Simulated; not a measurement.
# BiSbSe: one candidate of a structure search, part 2 of 3

Aim: relax a trial structure of BiSbSe and see where it ends.

DFT PBE, scalar-relativistic, plane waves, PAW.

## 4. Final relaxation

The end of the coarse run is the new start.

input.yaml reads:

```yaml
crystal:
  lattice:
    - [3.7095226443, 3.332e-07, 0.0]
    - [-1.8547616107, 3.2125406793, 0.0]
    - [0.0, 0.0, 30.51551416]
  atoms:
    - { symbol: Sb, position: [0.6666666667, 0.3333333333, 0.2196187537] }
    - { symbol: Bi, position: [0.0, 0.0, 0.3032720622] }
    - { symbol: Se, position: [0.6666666667, 0.3333333333, 0.3648620831] }
  periodic: [true, true, false]
basis:
  ecutwfc: 420
kpoints:
  mp_grid: { grid: [12, 12, 1] }
hamiltonian:
  xc: pbe
scf:
  occupations: { method: gaussian, width: 0.1 }
output:
  forces: true
  stress: true
  eigenvalues: true
relax:
  adjacent_minimum: "off"
  f_tol: 0.01
  max_steps: 80
  cell: { stress_2d_tol: 0.02 }
```

Started as:

```console
$ dft run input.yaml --threads 1 --pin off --max-ram 2048MiB --backend cpu --events-out ev --progress --plain --runs-dir out
```

The program printed:

```text
Warning: crystal.periodic: the lattice vector that does not repeat stood 0.000° off the slab's normal, 30.516 Å along it as the deck builds it. The run solves the slab on a vector along the normal, 32.664 Å long, with every atom where it was (on the deck's vector they left 26.08 Å outside them, and the widest stretch free of ions among them is 2.55 Å). A fractional position that the run reports is one of the run's cell, which starts as this one, and not of the deck's: it goes into a deck with that cell's vectors. The slab on that cell runs as it stands in a deck that lists each atom with its symbol and moment, types crystal.periodic and leaves out crystal.checkpoint, crystal.saddle_side, crystal.structure_sha256, crystal.space_group, crystal.setting, crystal.reduce_to_primitive, crystal.supercell, crystal.defects and each atom's wyckoff. Where those keys changed the vectors of the plane, lay the indices of each lattice_plane and lattice_line anew on these rows. Along the normal they count this vector already. An outside_sphere can name other atoms there (type this run's as sites). In the order of the run's atom list the slab is: crystal.lattice: [[3.7095226443, 3.332e-7, 0.0], [-1.8547616107, 3.2125406793, 0.0], [0.0, -0.0, 32.66434974990249]]; position: [0.6666666667000001, 0.3333333332999999, 0.20517105773256386]; position: [0.0, 0.0, 0.28332120428707225]; position: [0.6666666667000001, 0.3333333332999999, 0.3408595042770868];
Warning: RAYON_NUM_THREADS=1 ignored (pool sized by the plan → 1); use --threads N
crystal.periodic: the lattice vector that does not repeat stood 0.000° off the slab's normal, 30.516 Å along it as the deck builds it. The run solves the slab on a vector along the normal, 32.664 Å long, with every atom where it was (on the deck's vector they left 26.08 Å outside them, and the widest stretch free of ions among them is 2.55 Å). A fractional position that the run reports is one of the run's cell, which starts as this one, and not of the deck's: it goes into a deck with that cell's vectors. The slab on that cell runs as it stands in a deck that lists each atom with its symbol and moment, types crystal.periodic and leaves out crystal.checkpoint, crystal.saddle_side, crystal.structure_sha256, crystal.space_group, crystal.setting, crystal.reduce_to_primitive, crystal.supercell, crystal.defects and each atom's wyckoff. Where those keys changed the vectors of the plane, lay the indices of each lattice_plane and lattice_line anew on these rows. Along the normal they count this vector already. An outside_sphere can name other atoms there (type this run's as sites). In the order of the run's atom list the slab is: crystal.lattice: [[3.7095226443, 3.332e-7, 0.0], [-1.8547616107, 3.2125406793, 0.0], [0.0, -0.0, 32.66434974990249]]; position: [0.6666666667000001, 0.3333333332999999, 0.20517105773256386]; position: [0.0, 0.0, 0.28332120428707225]; position: [0.6666666667000001, 0.3333333332999999, 0.3408595042770868];
[... 10 set-up lines as earlier in the session ...]
Crystal: 3 atoms, lattice volume = 389.261 Å³
Basis set: ecut = 420 eV, 7633 PW (Γ), exchange–correlation on 50×50×450 points (8 copies of the dense FFT grid, shifted against one another)
Bands: 28, of which v1, the nominal top of the filled ones, is band 23 counted from 1 (22 counted from 0)
[... 1 set-up line as earlier in the session ...]
Space group: P3m1 (ITA 156), of the structure as read, at distance tolerance 7.3e-5 Å
k-points: 19 of 144 (time reversal used)
[... 10 set-up lines as earlier in the session ...]
SCF iter   1: F=—  HF=-24349.514793 eV  |F-HF|=—  |Δ(HF+E_count)|=         —  Δρ=2.94e-3  dr2=7.60e-1  ethr=1.77e-3  ⟨swp⟩=15.8  Hψ=3909  notcnv=0
preconditioner: auto → LDOS  [metal: Δε(μ)=0.020 eV  Ē_g=8.227 eV  σ=0.100 eV  W_gap=0.11  n_scr=18 (ndim 8)  ℏωp=7.5 eV  f_vac=0.741  D(μ)=2.46/eV (n_scr^D=10)  β→1.0]
SCF iter   2: F=—  HF=-24349.489720 eV  |F-HF|=—  |Δ(HF+E_count)|=   2.51e-2  Δρ=1.01e-3  dr2=4.68e-2  ethr=1.65e-3  ⟨swp⟩=1.9  Hψ=740  notcnv=0  defer=9
SCF iter   3: F=—  HF=-24349.486862 eV  |F-HF|=—  |Δ(HF+E_count)|=   2.86e-3  Δρ=5.14e-4  dr2=4.47e-3  ethr=1.02e-4  ⟨swp⟩=2.1  Hψ=725  notcnv=0  defer=12
SCF iter   4: F=—  HF=-24349.486364 eV  |F-HF|=—  |Δ(HF+E_count)|=   4.98e-4  Δρ=7.21e-5  dr2=6.57e-5  ethr=9.71e-6  ⟨swp⟩=2.7  Hψ=816  notcnv=0  defer=12
SCF iter   5: F=—  HF=-24349.486398 eV  |F-HF|=—  |Δ(HF+E_count)|=   3.44e-5  Δρ=5.31e-5  dr2=1.20e-5  ethr=1.43e-7  ⟨swp⟩=3.2  Hψ=1006  notcnv=0  defer=12
SCF iter   6: F=—  HF=-24349.486395 eV  |F-HF|=—  |Δ(HF+E_count)|=   2.60e-6  Δρ=1.51e-5  dr2=1.69e-6  ethr=2.62e-8  ⟨swp⟩=3.2  Hψ=1084  notcnv=0  defer=12
SCF iter   7: F=—  HF=-24349.486395 eV  |F-HF|=—  |Δ(HF+E_count)|=   7.17e-8  Δρ=7.63e-6  dr2=2.80e-7  ethr=3.68e-9  ⟨swp⟩=3.2  Hψ=958  notcnv=0  defer=12
iter 8 did not close the SCF: its close was put off until two iterations running show no level that it waits for move by more than its bar (scf_convergence_deferred on its scf_iter line)
SCF iter   8: F=-24349.486395 eV  HF=-24349.486395 eV  |F-HF|=2.53e-8  |Δ(HF+E_count)|=   1.76e-8  Δρ=1.66e-6  dr2=1.58e-8  ethr=2.17e-10  ⟨swp⟩=16.8  Hψ=3255  notcnv=0
iter 9 did not close the SCF: its close was put off until two iterations running show no level that it waits for move by more than its bar (scf_convergence_deferred on its scf_iter line)
SCF iter   9: F=-24349.486395 eV  HF=-24349.486395 eV  |F-HF|=2.62e-9  |Δ(HF+E_count)|=   2.70e-8  Δρ=6.03e-7  dr2=2.23e-9  ethr=3.43e-11  ⟨swp⟩=4.5  Hψ=2008  notcnv=0
SCF iter  10: F=-24349.486395 eV  HF=-24349.486395 eV  |F-HF|=9.64e-10  |Δ(HF+E_count)|=   2.59e-9  Δρ=1.52e-7  dr2=2.42e-10  ethr=4.85e-12  ⟨swp⟩=3.1  Hψ=2020  notcnv=0
SCF 1 converged in 10 iterations: F = -24349.486395 eV  dr2 = 2.42e-10
relax step   1: F+E_penalty+E_count = -24349.48639540 eV  Δ(F+E_penalty+E_count) = +0.000e0 eV  max|allowed force component| = 3.294e-1 eV/Å  Δτ_max = 0.0000 Å  P = +0.225 N/m  Ω = 389.261 Å³  fix = [c, alpha, beta]  reactions: c +0.000 N/m  (10 SCF iters, dr2 threshold 1.00e-7 eV, accepted)
Crystal: 3 atoms, lattice volume = 390.220 Å³
Basis set: ecut = 420 eV, 7645 PW (Γ), exchange–correlation on 50×50×450 points (8 copies of the dense FFT grid, shifted against one another)
Initial density: handed on by an earlier stage of this run
Initial wavefunctions: those handed on with the density
iter 1 solved again at ethr=5.33e-5 eV; its pass at ethr=3.10e-3 eV (dr2=2.45e-2 eV) is discarded
SCF iter   1: F=—  HF=-24349.502689 eV  |F-HF|=—  |Δ(HF+E_count)|=         —  Δρ=9.21e-4  dr2=2.51e-2  ethr=5.33e-5  ⟨swp⟩=2.5  Hψ=3314  notcnv=0
preconditioner: auto → LDOS  [metal: Δε(μ)=0.058 eV  Ē_g=8.247 eV  σ=0.100 eV  W_gap=0.31  n_scr=18 (ndim 8)  ℏωp=7.5 eV  f_vac=0.737  D(μ)=1.55/eV (n_scr^D=8)  β→1.0]
SCF iter   2: F=—  HF=-24349.501618 eV  |F-HF|=—  |Δ(HF+E_count)|=   1.07e-3  Δρ=5.86e-4  dr2=2.50e-3  ethr=5.33e-5  ⟨swp⟩=3.2  Hψ=988  notcnv=0
SCF iter   3: F=—  HF=-24349.501125 eV  |F-HF|=—  |Δ(HF+E_count)|=   4.94e-4  Δρ=3.14e-4  dr2=7.48e-4  ethr=5.44e-6  ⟨swp⟩=3.0  Hψ=1057  notcnv=0
SCF iter   4: F=—  HF=-24349.500901 eV  |F-HF|=—  |Δ(HF+E_count)|=   2.24e-4  Δρ=7.33e-5  dr2=3.71e-5  ethr=1.63e-6  ⟨swp⟩=3.8  Hψ=1194  notcnv=0
SCF iter   5: F=—  HF=-24349.500878 eV  |F-HF|=—  |Δ(HF+E_count)|=   2.25e-5  Δρ=1.86e-5  dr2=5.52e-6  ethr=8.06e-8  ⟨swp⟩=2.8  Hψ=1030  notcnv=0
SCF iter   6: F=—  HF=-24349.500878 eV  |F-HF|=—  |Δ(HF+E_count)|=   8.44e-7  Δρ=6.01e-6  dr2=3.10e-7  ethr=1.20e-8  ⟨swp⟩=3.7  Hψ=997  notcnv=0
SCF iter   7: F=-24349.500878 eV  HF=-24349.500878 eV  |F-HF|=2.75e-8  |Δ(HF+E_count)|=   7.81e-9  Δρ=1.60e-6  dr2=1.73e-8  ethr=6.52e-10  ⟨swp⟩=12.7  Hψ=3009  notcnv=0
SCF 2 converged in 7 iterations: F = -24349.500878 eV  dr2 = 1.73e-8
relax step   2: F+E_penalty+E_count = -24349.50087759 eV  Δ(F+E_penalty+E_count) = -1.448e-2 eV  max|allowed force component| = 3.487e-2 eV/Å  Δτ_max = 0.0618 Å  P = -0.050 N/m  Ω = 390.220 Å³  energy of the carried Pulay correction = -3.752e-5 eV  fix = [c, alpha, beta]  reactions: c -0.000 N/m  (7 SCF iters, dr2 threshold 3.00e-7 eV, accepted)
Crystal: 3 atoms, lattice volume = 389.380 Å³
iter 1 solved again at ethr=2.65e-6 eV; its pass at ethr=3.10e-3 eV (dr2=1.22e-3 eV) is discarded
SCF iter   1: F=—  HF=-24349.501099 eV  |F-HF|=—  |Δ(HF+E_count)|=         —  Δρ=1.65e-4  dr2=1.24e-3  ethr=2.65e-6  ⟨swp⟩=3.6  Hψ=3472  notcnv=0
preconditioner: auto → LDOS  [metal: Δε(μ)=0.067 eV  Ē_g=8.251 eV  σ=0.100 eV  W_gap=0.35  n_scr=18 (ndim 8)  ℏωp=7.5 eV  f_vac=0.736  D(μ)=1.52/eV (n_scr^D=8)  β→1.0]
SCF iter   2: F=—  HF=-24349.501036 eV  |F-HF|=—  |Δ(HF+E_count)|=   6.32e-5  Δρ=7.27e-5  dr2=6.84e-5  ethr=2.65e-6  ⟨swp⟩=1.5  Hψ=541  notcnv=0
SCF iter   3: F=—  HF=-24349.501013 eV  |F-HF|=—  |Δ(HF+E_count)|=   2.27e-5  Δρ=2.14e-5  dr2=6.66e-6  ethr=1.49e-7  ⟨swp⟩=3.0  Hψ=1101  notcnv=0
SCF iter   4: F=—  HF=-24349.501013 eV  |F-HF|=—  |Δ(HF+E_count)|=   3.02e-7  Δρ=4.23e-6  dr2=2.01e-7  ethr=1.45e-8  ⟨swp⟩=3.2  Hψ=804  notcnv=0
SCF iter   5: F=-24349.501013 eV  HF=-24349.501013 eV  |F-HF|=7.97e-9  |Δ(HF+E_count)|=   6.53e-8  Δρ=2.99e-6  dr2=5.71e-8  ethr=1.65e-10  ⟨swp⟩=12.4  Hψ=3207  notcnv=0
SCF 3 converged in 5 iterations: F = -24349.501013 eV  dr2 = 5.71e-8
relax step   3: F+E_penalty+E_count = -24349.50101261 eV  Δ(F+E_penalty+E_count) = -1.350e-4 eV  max|allowed force component| = 4.206e-2 eV/Å  Δτ_max = 0.0095 Å  P = -0.083 N/m  Ω = 389.380 Å³  energy of the carried Pulay correction = -4.674e-6 eV  fix = [c, alpha, beta]  reactions: c -0.000 N/m  (5 SCF iters, dr2 threshold 7.60e-8 eV, accepted)
Crystal: 3 atoms, lattice volume = 389.265 Å³
iter 1 solved again at ethr=5.23e-7 eV; its pass at ethr=3.10e-3 eV (dr2=2.41e-4 eV) is discarded
SCF iter   1: F=—  HF=-24349.501165 eV  |F-HF|=—  |Δ(HF+E_count)|=         —  Δρ=5.53e-5  dr2=2.40e-4  ethr=5.23e-7  ⟨swp⟩=1.8  Hψ=2883  notcnv=0
preconditioner: auto → LDOS  [metal: Δε(μ)=0.064 eV  Ē_g=8.256 eV  σ=0.100 eV  W_gap=0.34  n_scr=18 (ndim 8)  ℏωp=7.5 eV  f_vac=0.737  D(μ)=1.53/eV (n_scr^D=8)  β→1.0]
SCF iter   2: F=—  HF=-24349.501153 eV  |F-HF|=—  |Δ(HF+E_count)|=   1.22e-5  Δρ=3.02e-5  dr2=1.40e-5  ethr=5.23e-7  ⟨swp⟩=2.0  Hψ=596  notcnv=0
SCF iter   3: F=—  HF=-24349.501128 eV  |F-HF|=—  |Δ(HF+E_count)|=   2.48e-5  Δρ=1.21e-5  dr2=1.82e-6  ethr=3.04e-8  ⟨swp⟩=4.0  Hψ=1252  notcnv=0
SCF iter   4: F=-24349.501128 eV  HF=-24349.501128 eV  |F-HF|=1.38e-8  |Δ(HF+E_count)|=   2.49e-7  Δρ=1.72e-6  dr2=3.50e-8  ethr=2.40e-10  ⟨swp⟩=10.8  Hψ=3528  notcnv=0
SCF 4 converged in 4 iterations: F = -24349.501128 eV  dr2 = 3.50e-8
relax step   4: F+E_penalty+E_count = -24349.50112779 eV  Δ(F+E_penalty+E_count) = -1.152e-4 eV  max|allowed force component| = 4.644e-3 eV/Å  Δτ_max = 0.0030 Å  P = -0.032 N/m  Ω = 389.265 Å³  energy of the carried Pulay correction = -1.639e-7 eV  fix = [c, alpha, beta]  reactions: c -0.000 N/m  (4 SCF iters, dr2 threshold 1.11e-7 eV, accepted)
Crystal: 3 atoms, lattice volume = 388.788 Å³
iter 1 solved again at ethr=9.67e-9 eV; its pass at ethr=3.10e-3 eV (dr2=4.45e-6 eV) is discarded
SCF iter   1: F=—  HF=-24349.501163 eV  |F-HF|=—  |Δ(HF+E_count)|=         —  Δρ=1.63e-5  dr2=2.18e-6  ethr=9.67e-9  ⟨swp⟩=5.3  Hψ=4018  notcnv=0
preconditioner: auto → LDOS  [metal: Δε(μ)=0.066 eV  Ē_g=8.261 eV  σ=0.100 eV  W_gap=0.35  n_scr=18 (ndim 8)  ℏωp=7.5 eV  f_vac=0.737  D(μ)=1.52/eV (n_scr^D=8)  β→1.0]
SCF iter   2: F=—  HF=-24349.501155 eV  |F-HF|=—  |Δ(HF+E_count)|=   8.52e-6  Δρ=9.54e-6  dr2=7.29e-7  ethr=4.75e-9  ⟨swp⟩=2.3  Hψ=924  notcnv=0
SCF iter   3: F=—  HF=-24349.501155 eV  |F-HF|=—  |Δ(HF+E_count)|=   1.10e-7  Δρ=3.10e-6  dr2=1.15e-7  ethr=1.59e-9  ⟨swp⟩=2.9  Hψ=1047  notcnv=0
SCF iter   4: F=—  HF=-24349.501155 eV  |F-HF|=—  |Δ(HF+E_count)|=   9.54e-9  Δρ=8.71e-7  dr2=5.83e-9  ethr=2.49e-10  ⟨swp⟩=3.4  Hψ=1001  notcnv=0
SCF iter   5: F=-24349.501155 eV  HF=-24349.501155 eV  |F-HF|=7.39e-10  |Δ(HF+E_count)|=  6.18e-10  Δρ=1.81e-7  dr2=3.74e-10  ethr=2.67e-12  ⟨swp⟩=11.3  Hψ=3114  notcnv=0
SCF 5 converged in 5 iterations: F = -24349.501155 eV  dr2 = 3.74e-10
relax step   5: F+E_penalty+E_count = -24349.50115502 eV  Δ(F+E_penalty+E_count) = -2.723e-5 eV  max|allowed force component| = 2.840e-4 eV/Å  Δτ_max = 0.0008 Å  P = +0.011 N/m  Ω = 388.788 Å³  energy of the carried Pulay correction = +1.852e-5 eV  fix = [c, alpha, beta]  reactions: c +0.000 N/m  (5 SCF iters, dr2 threshold 1.23e-9 eV, accepted)
Initial wavefunctions: pseudopotential atomic-orbital guess (no wavefunctions were taken with the density)
iter 1 solved again at ethr=5.77e-6 eV; its pass at ethr=3.10e-3 eV (dr2=2.65e-3 eV) is discarded
SCF iter   1: F=—  HF=-24349.501151 eV  |F-HF|=—  |Δ(HF+E_count)|=         —  Δρ=1.82e-6  dr2=1.14e-8  ethr=5.77e-6  ⟨swp⟩=5.2  Hψ=5644  notcnv=0
eigensolver tolerance schedule: the retry pair's looser diagonalisation over-reported the residual by 232986.85 of it (diagonalisation noise at an unbounded share of the residual, at the tolerance the schedule requests for it); recorded, not acted on — ethr = c·dr2/N_el stays at c = 1.0e-1
SCF iter   2: F=—  HF=-24349.501132 eV  |F-HF|=—  |Δ(HF+E_count)|=   1.91e-5  Δρ=2.30e-6  dr2=3.46e-8  ethr=2.47e-11  ⟨swp⟩=7.9  Hψ=2526  notcnv=0
SCF iter   3: F=—  HF=-24349.501132 eV  |F-HF|=—  |Δ(HF+E_count)|=   7.31e-9  Δρ=9.26e-7  dr2=3.89e-9  ethr=2.47e-11  ⟨swp⟩=2.5  Hψ=1031  notcnv=0
SCF iter   4: F=—  HF=-24349.501132 eV  |F-HF|=—  |Δ(HF+E_count)|=  2.36e-10  Δρ=5.17e-7  dr2=1.62e-9  ethr=8.46e-12  ⟨swp⟩=2.7  Hψ=977  notcnv=0
SCF iter   5: F=—  HF=-24349.501132 eV  |F-HF|=—  |Δ(HF+E_count)|=  3.42e-10  Δρ=2.70e-7  dr2=3.39e-10  ethr=3.52e-12  ⟨swp⟩=2.7  Hψ=934  notcnv=0
SCF iter   6: F=—  HF=-24349.501132 eV  |F-HF|=—  |Δ(HF+E_count)|=  1.46e-10  Δρ=3.77e-8  dr2=6.72e-12  ethr=1.00e-12  ⟨swp⟩=2.9  Hψ=1045  notcnv=0
SCF iter   7: F=-24349.501132 eV  HF=-24349.501132 eV  |F-HF|=2.91e-11  |Δ(HF+E_count)|=  1.46e-11  Δρ=1.18e-8  dr2=3.61e-13  ethr=1.00e-12  ⟨swp⟩=16.7  Hψ=4251  notcnv=0
SCF 6 converged in 7 iterations: F = -24349.501132 eV  dr2 = 3.61e-13
relax step   6: F+E_penalty+E_count = -24349.50113200 eV  Δ(F+E_penalty+E_count) = +2.302e-5 eV  max|allowed force component| = 2.809e-4 eV/Å  Δτ_max = 0.0000 Å  P = +0.011 N/m  Ω = 388.788 Å³  fix = [c, alpha, beta]  reactions: c +0.000 N/m  stress off target by 1.09e-2 N/m on what of the cell is left free  SCF on the basis re-selected at this cell (its energy is not comparable with the rows above)  (7 SCF iters)
basis re-selected at this cell: Δ(F+E_penalty+E_count) = +2.302e-5 eV, ΔP = +0.000 N/m vs the last step (what re-selecting the basis moved, of the pressure what is left beyond the Pulay correction that the steps carried, after the strain that the cell walked since its last selection, with what the two solves' SCF thresholds leave and, on support functions, any second-order correction that the steps lacked; it is no measure of the basis error at this ecutwfc). This SCF's stress stands 1.09e-2 N/m from its target on what of the cell is left free (relax.cell.stress_2d_tol is 2.00e-2 N/m) and its largest allowed force component is 2.81e-4 eV/Å (relax.f_tol is 1.00e-2 eV/Å): within both
SCF converged after 7 iterations
Free energy (F): -24349.501132 eV
Harris-Foulkes:  -24349.501132 eV  (|F-HF|=2.91e-11)
Internal energy: -24349.493542 eV  (E = F + TS)
E sigma→0 (E₀):  -24349.497337 eV
Entropy (-TS):   -0.007590 eV (-2.530 meV/atom)
Fermi energy:    -5.228213 eV
--- Per-component energies (eV) ---
  E_band       = -1313.723096
  E_kinetic    = 624.428313
  E_local      = -101366.333235  (includes V_loc(G=0)·N_el)
  E_nonlocal   = 326.917369
  E_hartree    = 49998.951027
  E_xc         = -392.762951
  E_vxc        = -336.824472  (∫ρ·V_xc dr)
  E_paw        = -17148.587394  (= ΣΔE_a)
  E_vpaw       = -559.812119  (= ΣTr[D̂ρ^β])
  E_aug_tail   = -0.001016  (compensation charges beyond the density's cutoff)
  E_ewald      = 43607.894346
  E_smearing   = -0.007590  (= −TS)
  E_closure    = 0.000000  (closes the sum)
  Σ components = -24349.501132   (vs F -24349.501132, Δ=0.00e0)
--- Forces (eV/Å), atoms counted from 1 ---
  atom   1  Sb     0.00000000     0.00000000    -0.00015524
  atom   2  Bi     0.00000000    -0.00000000     0.00028093
  atom   3  Se    -0.00000000     0.00000000    -0.00012561
  max |Σ_I F_I| component: 7.06e-8 eV/Å
--- 2D stress c σ (N/m, compression-positive) ---
        0.010930       0.000000       0.000000
       -0.000000       0.010930       0.000000
        0.000000       0.000000       0.000000
  P = ½ c Tr σ = 0.0109 N/m
--- Band table (eV; the first three rows and the last of 19) ---
  k-point 0: bands = ["-52.5172", "-52.5121", "-52.5121", "-52.4938", "-52.4938", "-33.9856", "-33.9856", "-33.8705", "-33.8705", "-33.8465", "-28.2313", "-28.2313", "-28.1875", "-28.1436", "-28.1436", "-19.4607", "-16.0600", "-14.1286", "-8.1889", "-5.6503", "-5.5990", "-5.5990", "-2.4662", "-2.3890", "-2.3890", "-1.5081", "-1.5081", "-0.4397"]
  k-point 1: bands = ["-52.5172", "-52.5122", "-52.5121", "-52.4938", "-52.4937", "-33.9857", "-33.9840", "-33.8711", "-33.8706", "-33.8456", "-28.2322", "-28.2258", "-28.1843", "-28.1469", "-28.1442", "-19.3794", "-16.0004", "-14.0800", "-8.1251", "-6.4099", "-5.7273", "-5.3008", "-3.1101", "-2.5742", "-2.2904", "-1.8662 (-1.8662°)", "-1.4569", "-0.3258"]
  k-point 2: bands = ["-52.5171", "-52.5122", "-52.5122", "-52.4938", "-52.4936", "-33.9858", "-33.9797", "-33.8729", "-33.8711", "-33.8431", "-28.2356", "-28.2108", "-28.1746", "-28.1560", "-28.1461", "-19.1411", "-15.8376", "-13.9430", "-7.9875", "-7.4251", "-6.0448", "-5.4202", "-4.2898", "-3.0465", "-2.9747", "-1.5850 (-1.5850°)", "-1.4482", "-0.0725"]
  k-point 18: bands = ["-52.5167", "-52.5123", "-52.5123", "-52.4933", "-52.4933", "-33.9727", "-33.9724", "-33.8773", "-33.8771", "-33.8317", "-28.2069", "-28.1867", "-28.1741", "-28.1713", "-28.1354", "-17.3014", "-15.5912", "-12.8462", "-9.5392", "-8.7311", "-8.6729", "-7.2195", "-6.4316", "-5.3123", "-4.8821", "-2.0363", "-1.9395", "0.9830"]
  ° read free of the cell's end (the report's vacuum.weakly_bound_levels)
--- Relaxed structure (5 steps of the walk, 5 accepted, 1 SCFs on fresh bases) ---
  F+E_penalty+E_count = -24349.50113200 eV   max|allowed force component| = 2.809e-4 eV/Å   (the final SCF, on the basis selected at the relaxed cell)
  cell:  # Å, volume = 388.7885 Å³
    - [3.7072712687344223, 3.329921987288142e-7, -2.2515516303685004e-130]
    - [-1.8536359227469144, 3.210590930948077, 1.173470577506244e-131]
    - [-1.982612685507475e-129, -1.0253465070724684e-129, 32.66434974990249]
  atoms:
    - { symbol: Sb, position: [0.6666666666666666, 0.3333333333333334, 0.20303173439324693] }
    - { symbol: Bi, position: [-2.4671622769088907e-17, -3.700743415201776e-17, 0.28475072054684153] }
    - { symbol: Se, position: [0.6666666666666666, 0.3333333333333334, 0.34156931135663454] }
```

It took 77 s on 1 thread of Intel Xeon 6975P-C (Granite Rapids), shared host; peak memory 0.68 GiB.

Step by step:

```csv
step,energy from step 1 (eV/cell),largest force component (eV/Å),area (Å²)
1,0.0000,0.3294,11.917
2,-0.0145,0.0349,11.946
3,-0.0146,0.0421,11.921
4,-0.0147,0.0046,11.917
5,-0.0148,0.0003,11.903
6,-0.0147,0.0003,11.903
```

Step 1 is the start. The plane-wave basis is chosen anew at step 6, where the geometry repeats and the energy can jump. The program itself set the box along c to 32.7 Å, to cut off the images.

```csv
,before,after
a (Å),3.710,3.707
b (Å),3.710,3.707
γ (°),120.0,120.0
area (Å²/atom),3.97,3.97
thickness between outermost nuclei (Å),4.43,4.53
shortest distance (Å),2.849,2.833
layer group,p3m1 (No. 69),p3m1 (No. 69)
```

## 5. Variant: mp_grid.grid [6, 6, 1], scf.algorithm density_mixing

input.yaml reads:

```yaml
crystal:
  lattice:
    - [3.7072712687, 3.33e-07, 0.0]
    - [-1.8536359227, 3.2105909309, 0.0]
    - [0.0, 0.0, 32.6643497499]
  atoms:
    - { symbol: Sb, position: [0.6666666667, 0.3333333333, 0.2030317344] }
    - { symbol: Bi, position: [0.0, 0.0, 0.2847507205] }
    - { symbol: Se, position: [0.6666666667, 0.3333333333, 0.3415693114] }
  periodic: [true, true, false]
basis:
  ecutwfc: 420
kpoints:
  mp_grid: { grid: [6, 6, 1] }
hamiltonian:
  xc: pbe
scf:
  occupations: { method: gaussian, width: 0.1 }
  algorithm: density_mixing
output:
  forces: true
  eigenvalues: true
  stress: true
```

Started as:

```console
$ dft run input.yaml --threads 1 --pin off --max-ram 2048MiB --backend cpu --events-out ev --progress --plain --runs-dir out
```

The program printed, shortened:

```text
Warning: RAYON_NUM_THREADS=1 ignored (pool sized by the plan → 1); use --threads N
[...]
[... 5 set-up lines as earlier in the session ...]
[...]
Crystal: 3 atoms, lattice volume = 388.788 Å³
[...]
--- Forces (eV/Å), atoms counted from 1 ---
  atom   1  Sb     0.00000000     0.00000000     0.17910559
  atom   2  Bi    -0.00000000     0.00000000    -0.22777059
  atom   3  Se     0.00000000     0.00000000     0.04864528
[...]
--- 2D stress c σ (N/m, compression-positive) ---
        0.103812      -0.000000       0.000000
       -0.000000       0.103812       0.000000
        0.000000       0.000000       0.000000
  P = ½ c Tr σ = 0.1038 N/m
--- Band table (eV; the first three rows and the last of 7) ---
[...]
  ° read free of the cell's end (the report's vacuum.weakly_bound_levels)
```

It took 5.2 s on 1 thread of Intel Xeon 6975P-C (Granite Rapids), shared host; peak memory 0.55 GiB.

```csv
run,ending,energy change,gap (eV),force (eV/Å),cycles,time
step 4,converged,0,0.00,0.00,-,77 s
variant,converged,+17.4 meV/atom,0.00,0.23,9,5.2 s
```

Changing the k-point mesh and solver moves the energy by +17.4 meV/atom, and the largest force goes from 0.00 to 0.23 eV/Å. Sampling errors of the energy have no fixed sign. Of the settings changed, the mesh is the one that moves energies this far. The variant is not converged in its settings.

(Continued in part 3 of 3.)
